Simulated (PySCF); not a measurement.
# UTPSSh/def2-TZVP run of Si2H5O2 (SMILES O[SiH2]O[SiH2])

Aim: the vertical ionisation energy of Si2H5O2 at UTPSSh/def2-TZVP, from 2 runs. The job is set up through a Python script.

The results are computed with PySCF 2.14.0.

**1. The structure to begin with**

Si2H5O2 has 9 atoms, charge 0, and is taken as a doublet. As SMILES, `O[SiH2]O[SiH2]`. Geometry: relaxed at PBE0-D4/def2-TZVP. This is one conformer, not always the lowest.

Bond lengths: O1–Si2 1.638 Å, Si2–O3 1.634 Å, O3–Si4 1.639 Å, O1–H5 0.958 Å, Si2–H6 1.482 Å, Si2–H7 1.478 Å, Si4–H8 1.490 Å, Si4–H9 1.493 Å. Some angles: O1–Si2–O3 112.3°, Si2–O3–Si4 146.2°, O1–Si2–H6 111.1°, O1–Si2–H7 105.2°, O3–Si2–H6 105.9°, O3–Si2–H7 109.7°, Si2–O1–H5 118.4°, O3–Si4–H8 107.8°, O3–Si4–H9 109.8°, H6–Si2–H7 112.7°.

**2. The energy at UTPSSh/def2-TZVP**

Input file run.py:

```python
from pyscf import gto, dft

mol = gto.M(
    atom='''
O   -1.831300   0.590500   0.462300
Si  -0.320300   1.145300   0.158200
O    0.745700  -0.065700  -0.098800
Si   1.074100  -1.436300  -0.935700
H   -2.003100   0.175000   1.308200
H    0.207400   1.914600   1.310300
H   -0.447200   1.966000  -1.064400
H    2.494500  -1.801000  -0.672300
H    0.168700  -2.534500  -0.484900
''',
    basis='def2-tzvp',
    verbose=3,
    max_memory=1860,
    charge=0,
    spin=1,
)

mf = dft.UKS(mol)
mf.xc = 'tpssh'
mf.conv_tol = 1e-10
mf.grids.level = 4
mf.kernel()
if not mf.converged:
    mf = mf.newton().run(mf.mo_coeff, mf.mo_occ)

e_final = mf.e_tot
print('Final energy', e_final)
```

Started as:

```bash
$ OMP_NUM_THREADS=1 python run.py
```

Standard output:

```text
converged SCF energy = -732.645355555688  <S^2> = 0.75213107  2S+1 = 2.0021299
Final energy -732.6453555556882
```

Wall time 2.9 min (1 thread of Arm Neoverse V2, shared host); peak memory 1.4 GiB.

**3. The singlet cation, same level**

Input file input.py:

```python
from pyscf import gto, dft

mol = gto.Mole()
mol.atom = [
    ('O', (-1.831300, 0.590500, 0.462300)),
    ('Si', (-0.320300, 1.145300, 0.158200)),
    ('O', (0.745700, -0.065700, -0.098800)),
    ('Si', (1.074100, -1.436300, -0.935700)),
    ('H', (-2.003100, 0.175000, 1.308200)),
    ('H', (0.207400, 1.914600, 1.310300)),
    ('H', (-0.447200, 1.966000, -1.064400)),
    ('H', (2.494500, -1.801000, -0.672300)),
    ('H', (0.168700, -2.534500, -0.484900)),
]
mol.max_memory = 1860
mol.verbose = 4
mol.charge = 1
mol.basis = 'def2-tzvp'
mol.build()

mf = dft.RKS(mol)
mf.xc = 'tpssh'
mf.grids.level = 4
mf.conv_tol = 1e-10
mf.kernel()
if not mf.converged:
    mf = mf.newton().run(mf.mo_coeff, mf.mo_occ)

etot = mf.e_tot
print('E(%s) = %.9f' % ('TPSSH', etot))
```

Started as:

```bash
$ OMP_NUM_THREADS=1 python input.py
```

Standard output:

```text
PySCF version 2.14.0

[INPUT] num. atoms = 9
[INPUT] num. electrons = 48
[INPUT] charge = 1
[INPUT] spin (= nelec alpha-beta = 2S) = 0
[INPUT] symmetry False subgroup None
[INPUT] Mole.unit = angstrom
[INPUT] Symbol           X                Y                Z      unit          X                Y                Z       unit  Magmom
[INPUT]  1 O     -1.831300000000   0.590500000000   0.462300000000 AA   -3.460655451916   1.115883276556   0.873620387386 Bohr   0.0
[INPUT]  2 Si    -0.320300000000   1.145300000000   0.158200000000 AA   -0.605279277698   2.164303330464   0.298954672906 Bohr   0.0
[INPUT]  3 O      0.745700000000  -0.065700000000  -0.098800000000 AA    1.409168771088  -0.124155006384  -0.186704941107 Bohr   0.0
[INPUT]  4 Si     1.074100000000  -1.436300000000  -0.935700000000 AA    2.029754830395  -2.714213632713  -1.768216734756 Bohr   0.0
[INPUT]  5 H     -2.003100000000   0.175000000000   1.308200000000 AA   -3.785310400116   0.330702071799   2.472139716156 Bohr   0.0
[INPUT]  6 H      0.207400000000   1.914600000000   1.310300000000 AA    0.391929198235   3.618069638092   2.476108141018 Bohr   0.0
[INPUT]  7 H     -0.447200000000   1.966000000000  -1.064400000000 AA   -0.845085522905   3.715201560895  -2.011424486987 Bohr   0.0
[INPUT]  8 H      2.494500000000  -1.801000000000  -0.672300000000 AA    4.713921817728  -3.403396750342  -1.270462873545 Bohr   0.0
[INPUT]  9 H      0.168700000000  -2.534500000000  -0.484900000000 AA    0.318796797214  -4.789510862710  -0.916328197802 Bohr   0.0

nuclear repulsion = 221.537108800362
number of shells = 68
number of NR pGTOs = 258
number of NR cGTOs = 166
basis = def2-tzvp
ecp = {}

******** <class 'pyscf.dft.rks.RKS'> ********
method = RKS
initial guess = minao
damping factor = 0
level_shift factor = 0
DIIS = <class 'pyscf.scf.diis.CDIIS'>
diis_start_cycle = 1
diis_space = 8
diis_damp = 0
SCF conv_tol = 1e-10
SCF conv_tol_grad = None
SCF max_cycles = 50
direct_scf = True
direct_scf_tol = 1e-13
XC library pyscf.dft.libxc version 7.0.0
    S. Lehtola, C. Steigemann, M. J.T. Oliveira, and M. A.L. Marques.,  SoftwareX 7, 1–5 (2018)
XC functionals = tpssh
radial grids:
    Treutler-Ahlrichs [JCP 102, 346 (1995); DOI:10.1063/1.469408] (M4) radial grids

becke partition: Becke, JCP 88, 2547 (1988); DOI:10.1063/1.454033
pruning grids: <function nwchem_prune>
grids dens level: 4
symmetrized grids: False
atomic radii adjust function: <function treutler_atomic_radii_adjust>
small_rho_cutoff = 0
Set gradient conv threshold to 1e-05
Initial guess from minao.
tot grids = 192896
init E= -732.803597041799
  HOMO = -0.355710643079074  LUMO = -0.17474781722391  gap/eV = 4.92425
cycle= 1 E= -732.103398797105  delta_E=  0.7  |g|= 1.12  |ddm|= 2.36
  HOMO = -0.313344545672114  LUMO = -0.294640085215082  gap/eV = 0.50897
cycle= 2 E= -729.607505152255  delta_E=  2.5  |g|= 2.87  |ddm|= 2.38
  HOMO = -0.492531609464654  LUMO = -0.326553077829928  gap/eV = 4.51651
cycle= 3 E= -732.243412931345  delta_E= -2.64  |g|= 0.644  |ddm|= 2.18
  HOMO = -0.489394188076033  LUMO = -0.366911758273787  gap/eV = 3.33292
cycle= 4 E= -732.325097084907  delta_E= -0.0817  |g|= 0.225  |ddm|= 0.365
  HOMO = -0.461307178834949  LUMO = -0.395269755431009  gap/eV = 1.79697
cycle= 5 E= -732.335241605642  delta_E= -0.0101  |g|= 0.173  |ddm|= 0.306
  HOMO = -0.463867085294254  LUMO = -0.394700237107493  gap/eV = 1.88213
cycle= 6 E= -732.341449990724  delta_E= -0.00621  |g|= 0.0286  |ddm|= 0.119
  HOMO = -0.466040859882347  LUMO = -0.39489769157084  gap/eV = 1.93590
cycle= 7 E= -732.341612916831  delta_E= -0.000163  |g|= 0.00627  |ddm|= 0.0238
  HOMO = -0.46664467223302  LUMO = -0.393845440016186  gap/eV = 1.98097
cycle= 8 E= -732.341622677996  delta_E= -9.76e-06  |g|= 0.00164  |ddm|= 0.00754
  HOMO = -0.466663015701894  LUMO = -0.3941018859054  gap/eV = 1.97449
cycle= 9 E= -732.341623218736  delta_E= -5.41e-07  |g|= 0.000561  |ddm|= 0.00183
  HOMO = -0.466686777377563  LUMO = -0.394029656744081  gap/eV = 1.97710
cycle= 10 E= -732.341623315084  delta_E= -9.63e-08  |g|= 9.31e-05  |ddm|= 0.000611
  HOMO = -0.466699974721997  LUMO = -0.394025391747171  gap/eV = 1.97758
cycle= 11 E= -732.34162331758  delta_E= -2.5e-09  |g|= 1.67e-05  |ddm|= 0.0001
  HOMO = -0.46669854042875  LUMO = -0.394026635388293  gap/eV = 1.97750
cycle= 12 E= -732.341623317682  delta_E= -1.02e-10  |g|= 5.02e-06  |ddm|= 2.11e-05
  HOMO = -0.466698500487712  LUMO = -0.394026776769245  gap/eV = 1.97750
cycle= 13 E= -732.341623317689  delta_E= -7.05e-12  |g|= 4.81e-07  |ddm|= 4.34e-06
  HOMO = -0.466698461513796  LUMO = -0.394026833213999  gap/eV = 1.97750
Extra cycle  E= -732.341623317686  delta_E= 2.96e-12  |g|= 4.68e-07  |ddm|= 8.13e-07
converged SCF energy = -732.341623317686
E(TPSSH) = -732.341623318
```

Wall time 92 s (1 thread of Arm Neoverse V2, shared host); peak memory 1.4 GiB.

**4. Outcome**

Level: UTPSSh/def2-TZVP.

```
                                           quantity          value
                      doublet Si2H5O2: total energy  -732.64536 Eh
                     doublet Si2H5O2: dipole moment         1.21 D
doublet Si2H5O2: HOMO energy (highest over α and β)       -5.48 eV
 doublet Si2H5O2: LUMO energy (lowest over α and β)       -2.74 eV
                              doublet Si2H5O2: ⟨S²⟩          0.752
                       singlet cation: total energy  -732.34162 Eh
                        singlet cation: HOMO energy      -12.70 eV
                        singlet cation: LUMO energy      -10.72 eV
                      singlet cation: HOMO–LUMO gap        1.98 eV
 vertical ionisation energy (to the singlet cation)       8.265 eV
```

Removing an electron at fixed nuclei costs 8.26 eV (797 kJ/mol). Only the singlet of the ionised species was computed; a triplet could lie lower.
